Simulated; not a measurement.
# C₄H₄HfO₂: one molecule under many settings, part 2 of 2

Gaussian basis; the settings change from run to run. The steps go on from the part before.

## (6) rPW86-PBE/def2-SVP

Set apart from the defaults: charge +1, multiplicity 2, atoms shaken by 0.15 Å, density fitting with def2-universal-jkfit, D3(BJ) with three-body dispersion, high accuracy.

File in.yaml:

```yaml
crystal:
  periodic: [false, false, false]
  atoms:
    - {symbol: C, position_ang: [0.925197, -2.755394, 1.296684]}
    - {symbol: C, position_ang: [0.908304, -1.573963, 0.800713]}
    - {symbol: Hf, position_ang: [-0.095199, 0.642202, 0.284556]}
    - {symbol: O, position_ang: [-0.318697, 1.378651, 1.538663]}
    - {symbol: O, position_ang: [1.814318, 1.279916, -0.466737]}
    - {symbol: C, position_ang: [-1.019284, 0.506116, -1.489919]}
    - {symbol: C, position_ang: [-2.131921, 0.325081, -2.006254]}
    - {symbol: H, position_ang: [0.945115, -3.781710, 1.676181]}
    - {symbol: H, position_ang: [-0.667394, 1.999499, 2.435358]}
    - {symbol: H, position_ang: [2.707396, 1.910670, -0.872236]}
    - {symbol: H, position_ang: [-2.640053, 0.041591, -3.212044]}
basis:
  gaussian: {orbitals: def2-SVP, fitting: {mean_field: def2-universal-jkfit}}
total_charge: 1
magnetization: {spin_polarized: true, initial_magnetization: 1}
hamiltonian: {xc: {name: rPW86-PBE}, dispersion: d3bjatm}
accuracy: high
output: {forces: true}
```

On the command line:

```console
$ dft run in.yaml --threads 4 --pin off --events-out ev --progress --plain --max-ram 11315MiB
```

The log of the run (excerpt; [...] marks lines left out):

```text
Functional definition: rPW86-PBE
  name "rPW86-PBE"
  cite "Murray, Lee & Langreth, J. Chem. Theory Comput. 5, 2754 (2009) doi:10.1021/ct900365q"
  cite "Perdew, Burke & Ernzerhof, Phys. Rev. Lett. 77, 3865 (1996) doi:10.1103/PhysRevLett.77.3865"
  parent pbe
[...]
753 factors; integrals over basis functions are off by at most 3.5e-1 eV
[...]
mean field -9609.22658231 eV, -353.1325635321 hartree, gradient 4.6e-8 eV, S^2 0.757180; 10 other end points of the search recorded, 0 dependent functions left out
[...]
reference -9609.22660287 eV, -353.1325642876 hartree; 28, 27 occupied and 108, 109 virtual orbitals, 753 factors
Total energy: -9609.45659311 eV, -353.1410162731 hartree
Atom 0 at     0.925197    -2.755394     1.296684 Å, force     0.290399     1.315573    -0.582992 eV/Å
Atom 1 at     0.908304    -1.573963     0.800713 Å, force    -1.166084    -0.319160     0.732289 eV/Å
Atom 2 at    -0.095199     0.642202     0.284556 Å, force    13.253310   -20.201444   -28.524167 eV/Å
Atom 3 at    -0.318697     1.378651     1.538663 Å, force    -8.220206    20.952282    34.328325 eV/Å
Atom 4 at     1.814318     1.279916    -0.466737 Å, force     1.824157     2.009817    -1.130992 eV/Å
Atom 5 at    -1.019284     0.506116    -1.489919 Å, force    -1.956067     0.861176    -1.970563 eV/Å
Atom 6 at    -2.131921     0.325081    -2.006254 Å, force    -2.333339    -1.328641    -6.075626 eV/Å
Atom 7 at     0.945115    -3.781710     1.676181 Å, force    -0.014183     0.237794    -0.149591 eV/Å
Atom 8 at    -0.667394     1.999499     2.435358 Å, force     1.193481    -1.817556    -2.807978 eV/Å
Atom 9 at     2.707396     1.910670    -0.872236 Å, force    -3.828780    -2.573528     1.913775 eV/Å
Atom 10 at    -2.640053     0.041591    -3.212044 Å, force     0.957311     0.863688     4.267521 eV/Å
Dipole moment:    -0.214435     0.051007     0.581649 e Å
```

Run time: 43 s. Hardware: 4 threads of Arm Neoverse V2, shared host; peak memory 0.88 GiB.

Largest force 41.049 eV/Å, ⟨S²⟩ 0.757.

## (7) BHLYP/x2c-TZVPPall

Options: atoms shaken by 0.08 Å, D3(BJ) with three-body dispersion, high accuracy.

File in.yaml:

```yaml
crystal:
  periodic: [false, false, false]
  atoms:
    - {symbol: C, position_ang: [0.882083, -2.772906, 1.382196]}
    - {symbol: C, position_ang: [0.717946, -1.681355, 0.861733]}
    - {symbol: Hf, position_ang: [0.273995, 0.398125, 0.183522]}
    - {symbol: O, position_ang: [-0.571620, 1.474522, 1.572332]}
    - {symbol: O, position_ang: [1.908163, 1.222191, -0.318385]}
    - {symbol: C, position_ang: [-1.142875, 0.460904, -1.569209]}
    - {symbol: C, position_ang: [-1.996790, 0.440408, -2.470200]}
    - {symbol: H, position_ang: [0.948052, -3.824196, 1.729598]}
    - {symbol: H, position_ang: [-0.944321, 2.082710, 2.391443]}
    - {symbol: H, position_ang: [2.672743, 1.592765, -0.471804]}
    - {symbol: H, position_ang: [-2.761077, 0.426561, -3.189215]}
basis:
  gaussian: {orbitals: x2c-TZVPPall}
hamiltonian: {xc: {name: BHLYP}, dispersion: d3bjatm}
accuracy: high
```

The command is unchanged.

The log of the run:

```text
Functional definition: BHLYP
  name "BHLYP"
  cite "Becke, J. Chem. Phys. 98, 1372 (1993) doi:10.1063/1.464304"
  cite "Becke, Phys. Rev. A 38, 3098 (1988) doi:10.1103/PhysRevA.38.3098"
  cite "Lee, Yang & Parr, Phys. Rev. B 37, 785 (1988) doi:10.1103/PhysRevB.37.785"
  parameter a = 0.5
  exchange = (1 - a)*b88_x + a*exact_x
  correlation = lyp_c
5410 factors; integrals over basis functions are off by at most 1.8e-7 eV
mean field evaluation 1: about -418645.7926 eV, gradient 9.3e1 eV
mean field evaluation 2: about -418628.7672 eV, gradient 1.4e2 eV
mean field evaluation 4: about -418661.6331 eV, gradient 8.1e0 eV
mean field evaluation 8: about -418661.9399 eV, gradient 1.0e0 eV
mean field evaluation 16: about -418661.9429 eV, gradient 8.1e-4 eV
mean field -418661.94285248 eV, -15385.5426205716 hartree, gradient 5.8e-8 eV, S^2 0.000000; 0 other end points of the search recorded, 0 dependent functions left out
reference -418661.94289040 eV, -15385.5426219650 hartree; 58, 58 occupied and 281, 281 virtual orbitals, 5410 factors
Total energy: -418662.30911680 eV, -15385.5560805370 hartree
Relativity: scalar
```

It took 43 s on 4 threads of Arm Neoverse V2, shared host; peak memory 3.6 GiB.

## (8) wB97X-V/ANO-RCC-VTZP

Options: a point charge of -1.00 e beside it.

File in.yaml:

```yaml
crystal:
  periodic: [false, false, false]
  atoms:
    - {symbol: C, position_ang: [0.823548, -2.723995, 1.271948]}
    - {symbol: C, position_ang: [0.627659, -1.579898, 0.913071]}
    - {symbol: Hf, position_ang: [0.230708, 0.464529, 0.216587]}
    - {symbol: O, position_ang: [-0.543776, 1.447069, 1.651437]}
    - {symbol: O, position_ang: [1.864667, 1.212485, -0.411597]}
    - {symbol: C, position_ang: [-1.199455, 0.429026, -1.449552]}
    - {symbol: C, position_ang: [-1.992102, 0.371640, -2.368544]}
    - {symbol: H, position_ang: [0.994379, -3.729409, 1.585789]}
    - {symbol: H, position_ang: [-0.764268, 2.060935, 2.344472]}
    - {symbol: H, position_ang: [2.646922, 1.728269, -0.578153]}
    - {symbol: H, position_ang: [-2.688292, 0.319349, -3.175468]}
basis:
  gaussian: {orbitals: ANO-RCC-VTZP, point_charges: [{charge: -1.00, position_ang: [6.488, -0.387, 0.900]}]}
hamiltonian: {xc: {name: wB97X-V}}
```

The command is unchanged.

The log of the run (excerpt; [...] marks lines left out):

```text
Functional definition: wB97X-V
  name "wB97X-V"
  cite "Mardirossian & Head-Gordon, Phys. Chem. Chem. Phys. 16, 9904 (2014) doi:10.1039/C3CP54374A"
  cite "Becke, J. Chem. Phys. 107, 8554 (1997) doi:10.1063/1.475007"
  cite "Vydrov & Van Voorhis, J. Chem. Phys. 133, 244103 (2010) doi:10.1063/1.3521275"
[...]
      + integral(e_c_pw_opposite_spin*poly(b97_u_opposite, cos0, cos1)) + vv10(b, c)
2649 factors; their error is unknown
486 factors; integrals over basis functions are off by at most 2.0e-5 eV
[...]
mean field -418664.06877253 eV, -15385.6207466921 hartree, gradient 5.5e-5 eV, S^2 0.000000; 0 other end points of the search recorded, 0 dependent functions left out
reference -418664.06876849 eV, -15385.6207465438 hartree; 58, 58 occupied and 282, 282 virtual orbitals, 2649 factors
Total energy: -418664.06876849 eV, -15385.6207465438 hartree
Relativity: scalar
```

Run time: 44 s. Hardware: 4 threads of Arm Neoverse V2, shared host; peak memory 2.3 GiB.

## (9) r2SCAN0/def2-TZVPD

Set apart from the defaults: atoms shaken by 0.08 Å, D3(BJ) with three-body dispersion, high accuracy.

File in.yaml:

```yaml
crystal:
  periodic: [false, false, false]
  atoms:
    - {symbol: C, position_ang: [0.800380, -2.533930, 1.329611]}
    - {symbol: C, position_ang: [0.531753, -1.586185, 0.835378]}
    - {symbol: Hf, position_ang: [0.272640, 0.492128, 0.332950]}
    - {symbol: O, position_ang: [-0.699824, 1.465425, 1.661352]}
    - {symbol: O, position_ang: [1.886957, 1.328429, -0.466006]}
    - {symbol: C, position_ang: [-1.176440, 0.263682, -1.497018]}
    - {symbol: C, position_ang: [-2.040283, 0.256235, -2.438259]}
    - {symbol: H, position_ang: [1.064982, -3.955597, 1.625890]}
    - {symbol: H, position_ang: [-0.759129, 1.988161, 2.356576]}
    - {symbol: H, position_ang: [2.670127, 1.764474, -0.617566]}
    - {symbol: H, position_ang: [-2.698863, 0.317445, -3.061292]}
basis:
  gaussian: {orbitals: def2-TZVPD}
hamiltonian: {xc: {name: r2SCAN0}, dispersion: d3bjatm}
accuracy: high
```

Launched as before.

The log of the run (excerpt; [...] marks lines left out):

```text
Functional definition: r2SCAN0
  name "r2SCAN0"
  cite "Bursch, Neugebauer, Ehlert & Grimme, J. Chem. Phys. 156, 134105 (2022) doi:10.1063/5.0086040"
  cite "Furness, Kaplan, Ning, Perdew & Sun, J. Phys. Chem. Lett. 11, 8208 (2020) doi:10.1021/acs.jpclett.0c02405"
  cite "Furness, Kaplan, Ning, Perdew & Sun, J. Phys. Chem. Lett. 11, 9248 (2020) doi:10.1021/acs.jpclett.0c03077"
  parent r2scan
[...]
4870 factors; integrals over basis functions are off by at most 1.1e-6 eV
[...]
mean field -9607.50361970 eV, -353.0692458242 hartree, gradient 6.3e-8 eV, S^2 0.000000; 0 other end points of the search recorded, 0 dependent functions left out
reference -9607.50362134 eV, -353.0692458844 hartree; 28, 28 occupied and 279, 279 virtual orbitals, 4870 factors
Total energy: -9607.59021910 eV, -353.0724282932 hartree
```

It took 43 s on 4 threads of Arm Neoverse V2, shared host; peak memory 3 GiB.

## (10) The runs in one table

```csv
level,charge,multiplicity,geometry,functions,energy (eV),time
PBE0/ANO-RCC-VTZP,0,1,relaxed,340,-418652.831,31 s
r2SCANh/x2c-TZVPPall,0,1,shaken,339,-418632.771,27 s
wB97M-V/def2-SVPD,0,1,relaxed,193,-9603.586,14 s
revPBE0/def2-TZVPP,0,1,relaxed,298,-9614.227,11 s
rPW86-PBE/def2-SVP,1,2,shaken,136,-9609.457,43 s
BHLYP/x2c-TZVPPall,0,1,shaken,339,-418662.309,43 s
wB97X-V/ANO-RCC-VTZP,0,1,"relaxed, point charge",340,-418664.069,44 s
r2SCAN0/def2-TZVPD,0,1,shaken,307,-9607.590,43 s
```

## (11) Outcome

This closing draws on all 2 parts.

| quantity | value |
| --- | --- |
| runs | 8 |
| quickest | revPBE0/def2-TZVPP, 11 s |
| slowest | wB97X-V/ANO-RCC-VTZP, 44 s |
| spread of total energies, same state and geometry | 409049.2 eV |
| dipole, same state and geometry | 2.12 to 2.27 D |

In words: Run time spans a factor of 4, from revPBE0/def2-TZVPP to wB97X-V/ANO-RCC-VTZP. The jobs differ in tasks and options as well as level. Total energies at one charge and spin differ by 409049 eV between levels, so only differences within one level mean anything. Some of these runs are scalar-relativistic and others not, which shifts the totals of all-electron atoms past neon by several eV an atom and more; core potentials, where a basis has them, take the core out of the total altogether. At the PBE0-D4/def2-TZVP geometry and in the same state, the sound runs without point charges leave forces up to 0.61 eV/Å (wB97M-V/def2-SVPD), against 245.4 eV/Å where the atoms were moved. At that geometry and state the dipole changes by 7 % between the lowest and highest value.
